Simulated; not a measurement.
**GaPt3: a listed cell, distorted in several ways**

Aim: see how energy, forces, stress and gap of GaPt3 answer to further strains and shifts, distortions that keep the symmetry, other functionals. Nothing is relaxed unless a step says so.

Program: an electronic-structure code. Level of theory: DFT PBE, scalar-relativistic, plane waves, PAW. These are calculated values, not measurements.

1 further run of the same task is left out (it didn't finish).

**1. The starting structure**

It takes space group Pm-3m (No. 221, cubic). The conventional cell has a = 3.910 Å, b = 3.910 Å, c = 3.910 Å, α = 90.00°, β = 90.00°, γ = 90.00°. Ga (site symmetry m-3m) is surrounded by 12 Pt at 2.76 Å. Pt (site symmetry 4/mmm) has 8 Pt at 2.76 Å and 4 Ga at 2.76 Å as nearest neighbours.

Coordinates:

```
CELL_PARAMETERS angstrom
3.90988 0.00000 0.00000
0.00000 3.90988 0.00000
0.00000 0.00000 3.90988
ATOMIC_POSITIONS crystal
Ga 0.00000 0.00000 0.00000
Pt 0.00000 0.50000 0.50000
Pt 0.50000 0.50000 0.00000
Pt 0.50000 0.00000 0.50000
```

The structure comes from the Materials Project (structure only).

**2. A distortion of lower symmetry**

Against the listed cell: strain xx, yy, zz, yz, xz, xy = +2.2, +2.2, +0.7, +0.0, +0.0, +0.0 %; atoms moved by 0.06 Å root mean square, at most 0.09 Å.

File input.yaml:

```yaml
crystal:
  lattice:
    - [3.9940963431, 0.0001563951, -0.0014466547]
    - [0.0001563951, 3.9940963431, -0.0014466547]
    - [-0.0014466547, -0.0014466547, 3.9354481794]
  atoms:
    - { symbol: Ga, position: [0.00899687, 0.00899687, -0.0179911911] }
    - { symbol: Pt, position: [-0.0042315364, 0.497684798, 0.5129488623] }
    - { symbol: Pt, position: [0.4975498684, 0.4975498684, -0.0079065336] }
    - { symbol: Pt, position: [0.497684798, -0.0042315364, 0.5129488623] }
basis:
  ecutwfc: 420
kpoints:
  mp_grid: { grid: [10, 10, 10] }
hamiltonian:
  xc: pbe
scf:
  occupations: { method: gaussian, width: 0.1 }
output:
  forces: true
  stress: true
  eigenvalues: true
```

Started as:

```console
dft run input.yaml --threads 1 --pin off --max-ram 1331MiB --backend cpu --events-out ev --progress --plain --runs-dir out
```

The program printed (excerpt; [...] marks lines left out):

```text
Warning: RAYON_NUM_THREADS=1 ignored (pool sized by the plan → 1); use --threads N
[...]
Pseudopotentials: kind: paw
Pseudopotential: Ga, paw, valence charge 13, recommended cutoff 420 eV (normal), Ga.paw
Pseudopotential: Pt, paw, valence charge 18, recommended cutoff 420 eV (normal), Pt.paw
Functional definition: PBE
[...]
Crystal: 4 atoms, lattice volume = 62.781 Å³
Basis set: ecut = 420 eV, 1229 PW (Γ), exchange–correlation on 54×54×54 points (8 copies of the dense FFT grid, shifted against one another)
Bands: 41, of which v1, the nominal top of the filled ones, is band 34 counted from 1 (33 counted from 0)
Symmetry: 2 space group operations
Space group: Cm (ITA 8), of the structure as read, at distance tolerance 4.0e-5 Å
k-points: 282 of 1000 (time reversal used)
[...]
SCF iter   1: F=—  HF=-41353.684542 eV  |F-HF|=—  |Δ(HF+E_count)|=         —  Δρ=6.21e-3  dr2=1.89e-2  ethr=1.77e-3  ⟨swp⟩=5.4  Hψ=39236  notcnv=0  defer=45
[...]
SCF iter   7: F=-41353.684757 eV  HF=-41353.684757 eV  |F-HF|=4.39e-9  |Δ(HF+E_count)|=   3.23e-9  Δρ=4.07e-6  dr2=1.12e-8  ethr=1.49e-10  ⟨swp⟩=7.3  Hψ=47594  notcnv=0
[...]
SCF converged after 7 iterations
Free energy (F): -41353.684757 eV
[...]
E sigma→0 (E₀):  -41353.677091 eV
Entropy (-TS):   -0.015332 eV (-3.833 meV/atom)
Fermi energy:    19.508775 eV
[...]
--- Forces (eV/Å), atoms counted from 1 ---
  atom   1  Ga    -0.11271977    -0.11271977     0.42489391
  atom   2  Pt     0.03404947     0.04778237    -0.80572392
  atom   3  Pt     0.03088466     0.03088466     1.18657039
  atom   4  Pt     0.04778237     0.03404947    -0.80572392
[...]
--- Stress (GPa, compression-positive) ---
       -4.286059       0.057160      -0.212273
        0.057160      -4.286059      -0.212273
       -0.212273      -0.212273      -2.634876
  P = ⅓ Tr σ = -3.7357 GPa (-37.357 kbar)
--- Band table (eV; the first three rows and the last of 282) ---
[...]
```

Wall time 95 s (1 thread of an x86-64 CPU, shared host); peak memory 0.73 GiB.

**3. Another functional, on a distorted cell: LDA**

What differs from the listed cell: strain xx, yy, zz, yz, xz, xy = -0.3, -0.3, -0.3, +0.0, +0.0, +0.0 %.

File input.yaml:

```yaml
crystal:
  lattice:
    - [3.8990081203, 0.0, 0.0]
    - [0.0, 3.8990081203, 0.0]
    - [0.0, 0.0, 3.8990081203]
  atoms:
    - { symbol: Ga, position: [0.0, 0.0, 0.0] }
    - { symbol: Pt, position: [0.0, 0.5, 0.5] }
    - { symbol: Pt, position: [0.5, 0.5, 0.0] }
    - { symbol: Pt, position: [0.5, 0.0, 0.5] }
basis:
  ecutwfc: 420
kpoints:
  mp_grid: { grid: [12, 12, 12] }
hamiltonian:
  xc: lda
scf:
  occupations: { method: gaussian, width: 0.1 }
output:
  forces: true
  stress: true
  eigenvalues: true
```

Started as:

```console
dft run input.yaml --threads 1 --pin off --max-ram 1331MiB --backend cpu --events-out ev --progress --plain --runs-dir out
```

The program printed (excerpt; [...] marks lines left out):

```text
Warning: RAYON_NUM_THREADS=1 ignored (pool sized by the plan → 1); use --threads N
[...]
Pseudopotentials: kind: paw
Pseudopotential: Ga, paw, valence charge 13, recommended cutoff 420 eV (normal), Ga.paw
Pseudopotential: Pt, paw, valence charge 18, recommended cutoff 420 eV (normal), Pt.paw
Functional definition: SPW92
[...]
Crystal: 4 atoms, lattice volume = 59.274 Å³
Basis set: ecut = 420 eV, 1189 PW (Γ)
Bands: 41, of which v1, the nominal top of the filled ones, is band 34 counted from 1 (33 counted from 0)
Symmetry: 48 space group operations
Space group: Pm-3m (ITA 221), of the structure as read, at distance tolerance 3.9e-5 Å
k-points: 84 of 1728
[...]
SCF iter   1: F=—  HF=-40443.736116 eV  |F-HF|=—  |Δ(HF+E_count)|=         —  Δρ=1.19e-2  dr2=8.20e-2  ethr=1.77e-3  ⟨swp⟩=5.5  Hψ=11974  notcnv=0  defer=13
[...]
SCF iter   7: F=-40443.717038 eV  HF=-40443.717038 eV  |F-HF|=2.70e-8  |Δ(HF+E_count)|=   4.01e-7  Δρ=8.34e-6  dr2=4.50e-8  ethr=1.49e-10  ⟨swp⟩=7.1  Hψ=15711  notcnv=0
[...]
SCF converged after 7 iterations
Free energy (F): -40443.717038 eV
[...]
E sigma→0 (E₀):  -40443.709456 eV
Entropy (-TS):   -0.015163 eV (-3.791 meV/atom)
Fermi energy:    20.680772 eV
[...]
--- Forces (eV/Å), atoms counted from 1 ---
  atom   1  Ga     0.00000000     0.00000000     0.00000000
  atom   2  Pt     0.00000000     0.00000000     0.00000000
  atom   3  Pt    -0.00000000    -0.00000000    -0.00000000
  atom   4  Pt     0.00000000    -0.00000000     0.00000000
[...]
--- Stress (GPa, compression-positive) ---
       -6.718125       0.000000       0.000000
        0.000000      -6.718125       0.000000
        0.000000       0.000000      -6.718125
  P = ⅓ Tr σ = -6.7181 GPa (-67.181 kbar)
--- Band table (eV; the first three rows and the last of 84) ---
[...]
```

It took 18 s on 1 thread of an x86-64 CPU, shared host; peak memory 0.44 GiB.

**4. A distortion that keeps the symmetry**

What differs from the listed cell: strain xx, yy, zz, yz, xz, xy = +1.8, +1.8, +1.8, +0.0, +0.0, +0.0 %.

input.yaml: that of step 3 with these lines changed.

```diff
@@ -2,5 +2,5 @@
   lattice:
-    - [3.8990081203, 0.0, 0.0]
-    - [0.0, 3.8990081203, 0.0]
-    - [0.0, 0.0, 3.8990081203]
+    - [3.9799034875, 0.0, 0.0]
+    - [0.0, 3.9799034875, 0.0]
+    - [0.0, 0.0, 3.9799034875]
   atoms:
@@ -15,3 +15,3 @@
 hamiltonian:
-  xc: lda
+  xc: pbe
 scf:
```

Started as:

```console
dft run input.yaml --threads 1 --pin off --max-ram 1331MiB --backend cpu --events-out ev --progress --plain --runs-dir out
```

The program printed (excerpt; [...] marks lines left out):

```text
Warning: RAYON_NUM_THREADS=1 ignored (pool sized by the plan → 1); use --threads N
[...]
Pseudopotentials: kind: paw
Pseudopotential: Ga, paw, valence charge 13, recommended cutoff 420 eV (normal), Ga.paw
Pseudopotential: Pt, paw, valence charge 18, recommended cutoff 420 eV (normal), Pt.paw
Functional definition: PBE
[...]
Crystal: 4 atoms, lattice volume = 63.040 Å³
Basis set: ecut = 420 eV, 1237 PW (Γ), exchange–correlation on 54×54×54 points (8 copies of the dense FFT grid, shifted against one another)
Bands: 41, of which v1, the nominal top of the filled ones, is band 34 counted from 1 (33 counted from 0)
Symmetry: 48 space group operations
Space group: Pm-3m (ITA 221), of the structure as read, at distance tolerance 4.0e-5 Å
k-points: 84 of 1728
[...]
SCF iter   1: F=—  HF=-41353.757966 eV  |F-HF|=—  |Δ(HF+E_count)|=         —  Δρ=6.89e-3  dr2=2.42e-2  ethr=1.77e-3  ⟨swp⟩=5.4  Hψ=11730  notcnv=0  defer=11
[...]
SCF iter   7: F=-41353.756763 eV  HF=-41353.756763 eV  |F-HF|=4.86e-9  |Δ(HF+E_count)|=   7.01e-9  Δρ=4.17e-6  dr2=1.20e-8  ethr=1.49e-10  ⟨swp⟩=7.3  Hψ=14198  notcnv=0
[...]
SCF converged after 7 iterations
Free energy (F): -41353.756763 eV
[...]
E sigma→0 (E₀):  -41353.748135 eV
Entropy (-TS):   -0.017256 eV (-4.314 meV/atom)
Fermi energy:    19.406299 eV
[...]
--- Forces (eV/Å), atoms counted from 1 ---
  atom   1  Ga    -0.00000000     0.00000000     0.00000000
  atom   2  Pt     0.00000000    -0.00000000     0.00000000
  atom   3  Pt     0.00000000    -0.00000000     0.00000000
  atom   4  Pt    -0.00000000    -0.00000000    -0.00000000
[...]
--- Stress (GPa, compression-positive) ---
       -5.664632       0.000000       0.000000
        0.000000      -5.664632       0.000000
        0.000000       0.000000      -5.664632
  P = ⅓ Tr σ = -5.6646 GPa (-56.646 kbar)
--- Band table (eV; the first three rows and the last of 84) ---
[...]
```

Run time: 18 s. Hardware: 1 thread of an x86-64 CPU, shared host; peak memory 0.46 GiB.

**5. Changed: same input**

input.yaml: that of step 4 with these lines changed.

```diff
@@ -20,3 +20,3 @@
   forces: true
+  eigenvalues: true
   stress: true
-  eigenvalues: true
```

Started as:

```console
dft run input.yaml --threads 1 --pin off --max-ram 1331MiB --backend cpu --events-out ev --progress --plain --runs-dir out
```

The program printed (excerpt; [...] marks lines left out):

```text
Warning: RAYON_NUM_THREADS=1 ignored (pool sized by the plan → 1); use --threads N
[...]
Pseudopotentials: kind: paw
Pseudopotential: Ga, paw, valence charge 13, recommended cutoff 420 eV (normal), Ga.paw
Pseudopotential: Pt, paw, valence charge 18, recommended cutoff 420 eV (normal), Pt.paw
Functional definition: PBE
[...]
Crystal: 4 atoms, lattice volume = 63.040 Å³
Basis set: ecut = 420 eV, 1237 PW (Γ), exchange–correlation on 54×54×54 points (8 copies of the dense FFT grid, shifted against one another)
Bands: 41, of which v1, the nominal top of the filled ones, is band 34 counted from 1 (33 counted from 0)
Symmetry: 48 space group operations
Space group: Pm-3m (ITA 221), of the structure as read, at distance tolerance 4.0e-5 Å
k-points: 84 of 1728
[...]
SCF iter   1: F=—  HF=-41353.757966 eV  |F-HF|=—  |Δ(HF+E_count)|=         —  Δρ=6.89e-3  dr2=2.42e-2  ethr=1.77e-3  ⟨swp⟩=5.4  Hψ=11730  notcnv=0  defer=11
[...]
SCF iter   7: F=-41353.756763 eV  HF=-41353.756763 eV  |F-HF|=4.86e-9  |Δ(HF+E_count)|=   7.01e-9  Δρ=4.17e-6  dr2=1.20e-8  ethr=1.49e-10  ⟨swp⟩=7.3  Hψ=14198  notcnv=0
[...]
SCF converged after 7 iterations
Free energy (F): -41353.756763 eV
[...]
E sigma→0 (E₀):  -41353.748135 eV
Entropy (-TS):   -0.017256 eV (-4.314 meV/atom)
Fermi energy:    19.406299 eV
[...]
--- Forces (eV/Å), atoms counted from 1 ---
  atom   1  Ga    -0.00000000     0.00000000     0.00000000
  atom   2  Pt     0.00000000    -0.00000000     0.00000000
  atom   3  Pt     0.00000000    -0.00000000     0.00000000
  atom   4  Pt    -0.00000000    -0.00000000    -0.00000000
[...]
--- Stress (GPa, compression-positive) ---
       -5.664632       0.000000       0.000000
        0.000000      -5.664632       0.000000
        0.000000       0.000000      -5.664632
  P = ⅓ Tr σ = -5.6646 GPa (-56.646 kbar)
--- Band table (eV; the first three rows and the last of 84) ---
[...]
```

Run time: 18 s. Hardware: 1 thread of an x86-64 CPU, shared host; peak memory 0.45 GiB.

```
    run     ending  energy change  pressure (GPa)  gap (eV)  force (eV/Å)  cycles  time
 step 4  converged              0            -5.7      0.00          0.00       7  18 s
variant  converged   0.0 meV/atom            -5.7      0.00          0.00       7  18 s
```

Energy and cycle count are those of the reference, so the change (incidental keys) left the result and the number of cycles as they were.

**6. Another functional, on a distorted cell: r2SCAN**

The change: strain xx, yy, zz, yz, xz, xy = -1.8, -1.8, -1.8, +0.0, +0.0, +0.0 %.

input.yaml: that of step 4 with these lines changed.

```diff
@@ -2,5 +2,5 @@
   lattice:
-    - [3.9799034875, 0.0, 0.0]
-    - [0.0, 3.9799034875, 0.0]
-    - [0.0, 0.0, 3.9799034875]
+    - [3.838209524, 0.0, 0.0]
+    - [0.0, 3.838209524, 0.0]
+    - [0.0, 0.0, 3.838209524]
   atoms:
@@ -11,3 +11,3 @@
 basis:
-  ecutwfc: 420
+  ecutwfc: 500
 kpoints:
@@ -15,3 +15,3 @@
 hamiltonian:
-  xc: pbe
+  xc: r2scan
 scf:
```

Started as:

```console
dft run input.yaml --threads 1 --pin off --max-ram 1331MiB --backend cpu --events-out ev --progress --plain --runs-dir out
```

The program printed (excerpt; [...] marks lines left out):

```text
Warning: RAYON_NUM_THREADS=1 ignored (pool sized by the plan → 1); use --threads N
[...]
Pseudopotentials: kind: paw
Pseudopotential: Ga, paw, valence charge 13, recommended cutoff 500 eV (meta_gga), Ga.paw
Pseudopotential: Pt, paw, valence charge 18, recommended cutoff 500 eV (meta_gga), Pt.paw
Functional definition: r2SCAN
[...]
Crystal: 4 atoms, lattice volume = 56.544 Å³
Basis set: ecut = 500 eV, 1365 PW (Γ), exchange–correlation on 120×120×120 points (64 copies of the dense FFT grid, shifted against one another)
Bands: 41, of which v1, the nominal top of the filled ones, is band 34 counted from 1 (33 counted from 0)
Symmetry: 48 space group operations
Space group: Pm-3m (ITA 221), of the structure as read, at distance tolerance 3.8e-5 Å
k-points: 84 of 1728
[...]
SCF iter   1: F=—  HF=-41402.299932 eV  |F-HF|=—  |Δ(HF+E_count)|=         —  Δρ=1.17e-2  dr2=3.97e-2  dr2_τ=5.91e-2  ethr=1.77e-3  ⟨swp⟩=6.0  Hψ=12815  notcnv=0  defer=6
[...]
SCF iter   8: F=-41402.335076 eV  HF=-41402.335076 eV  |F-HF|=5.92e-9  |Δ(HF+E_count)|=   1.91e-7  Δρ=4.62e-6  dr2=9.43e-9  dr2_τ=8.25e-10  ethr=1.49e-10  ⟨swp⟩=8.1  Hψ=14365  notcnv=0
[...]
SCF converged after 8 iterations
Free energy (F): -41402.335076 eV
[...]
E sigma→0 (E₀):  -41402.328225 eV
Entropy (-TS):   -0.013702 eV (-3.426 meV/atom)
Fermi energy:    22.200419 eV
[...]
--- Forces (eV/Å), atoms counted from 1 ---
  atom   1  Ga    -0.00000000     0.00000000     0.00000000
  atom   2  Pt     0.00000000     0.00000000    -0.00000000
  atom   3  Pt     0.00000000     0.00000000     0.00000000
  atom   4  Pt     0.00000000    -0.00000000    -0.00000000
[...]
--- Stress (GPa, compression-positive) ---
       14.918998      -0.000000      -0.000000
       -0.000000      14.918998       0.000000
       -0.000000       0.000000      14.918998
  P = ⅓ Tr σ = 14.9190 GPa (149.190 kbar)
--- Band table (eV; the first three rows and the last of 84) ---
[...]
```

Wall time 39 s (1 thread of an x86-64 CPU, shared host); peak memory 0.6 GiB.

**7. A change within the space group**

The change: strain xx, yy, zz, yz, xz, xy = +1.6, +1.6, +1.6, +0.0, +0.0, +0.0 %.

input.yaml: that of step 6 with these lines changed.

```diff
@@ -2,5 +2,5 @@
   lattice:
-    - [3.838209524, 0.0, 0.0]
-    - [0.0, 3.838209524, 0.0]
-    - [0.0, 0.0, 3.838209524]
+    - [3.9720837323, 0.0, 0.0]
+    - [0.0, 3.9720837323, 0.0]
+    - [0.0, 0.0, 3.9720837323]
   atoms:
@@ -11,3 +11,3 @@
 basis:
-  ecutwfc: 500
+  ecutwfc: 420
 kpoints:
@@ -15,3 +15,3 @@
 hamiltonian:
-  xc: r2scan
+  xc: pbe
 scf:
```

Started as:

```console
dft run input.yaml --threads 1 --pin off --max-ram 1331MiB --backend cpu --events-out ev --progress --plain --runs-dir out
```

The program printed (excerpt; [...] marks lines left out):

```text
Warning: RAYON_NUM_THREADS=1 ignored (pool sized by the plan → 1); use --threads N
[...]
Pseudopotentials: kind: paw
Pseudopotential: Ga, paw, valence charge 13, recommended cutoff 420 eV (normal), Ga.paw
Pseudopotential: Pt, paw, valence charge 18, recommended cutoff 420 eV (normal), Pt.paw
Functional definition: PBE
[...]
Crystal: 4 atoms, lattice volume = 62.669 Å³
Basis set: ecut = 420 eV, 1237 PW (Γ), exchange–correlation on 54×54×54 points (8 copies of the dense FFT grid, shifted against one another)
Bands: 41, of which v1, the nominal top of the filled ones, is band 34 counted from 1 (33 counted from 0)
Symmetry: 48 space group operations
Space group: Pm-3m (ITA 221), of the structure as read, at distance tolerance 4.0e-5 Å
k-points: 84 of 1728
[...]
SCF iter   1: F=—  HF=-41353.770046 eV  |F-HF|=—  |Δ(HF+E_count)|=         —  Δρ=6.94e-3  dr2=2.48e-2  ethr=1.77e-3  ⟨swp⟩=5.4  Hψ=11771  notcnv=0  defer=13
[...]
SCF iter   7: F=-41353.768598 eV  HF=-41353.768598 eV  |F-HF|=4.83e-9  |Δ(HF+E_count)|=   6.02e-9  Δρ=4.15e-6  dr2=1.19e-8  ethr=1.49e-10  ⟨swp⟩=7.4  Hψ=14352  notcnv=0
[...]
SCF converged after 7 iterations
Free energy (F): -41353.768598 eV
[...]
E sigma→0 (E₀):  -41353.760060 eV
Entropy (-TS):   -0.017076 eV (-4.269 meV/atom)
Fermi energy:    19.560993 eV
[...]
--- Forces (eV/Å), atoms counted from 1 ---
  atom   1  Ga    -0.00000000     0.00000000    -0.00000000
  atom   2  Pt     0.00000000     0.00000000     0.00000000
  atom   3  Pt     0.00000000    -0.00000000    -0.00000000
  atom   4  Pt    -0.00000000    -0.00000000    -0.00000000
[...]
--- Stress (GPa, compression-positive) ---
       -4.563578      -0.000000       0.000000
       -0.000000      -4.563578       0.000000
       -0.000000       0.000000      -4.563578
  P = ⅓ Tr σ = -4.5636 GPa (-45.636 kbar)
--- Band table (eV; the first three rows and the last of 84) ---
[...]
```

Wall time 18 s (1 thread of an x86-64 CPU, shared host); peak memory 0.46 GiB.

**8. Results**

```
step                                             case  energy (meV/atom)  pressure (GPa)  largest force (eV/Å)  gap on the mesh (eV)
   2                   a distortion of lower symmetry               +0.0            -3.7                  1.19                  0.00
   3     another functional, on a distorted cell: LDA                n/a            -6.7                  0.00                  0.00
   4             a distortion that keeps the symmetry             -17.8*            -5.7                  0.00                  0.00
   6  another functional, on a distorted cell: r2SCAN                n/a            14.9                  0.00                  0.00
   7                  a change within the space group             -20.7*            -4.6                  0.00                  0.00
```

Energies are counted from step 2, with the smearing taken to zero; a star marks another k mesh, which can shift energies by itself, so starred rows don't rank against the others. Other atoms or functionals have another zero of energy (n/a). A gap of 0.00 means none on the mesh at this level.

**Reading.** Among the distorted cells of the listed formula and level the largest force, 1.19 eV/Å, acts on Pt3 in step 2. The distorted cells of the listed formula and level show no gap on the mesh. Spin-orbit coupling is left out for Pt.
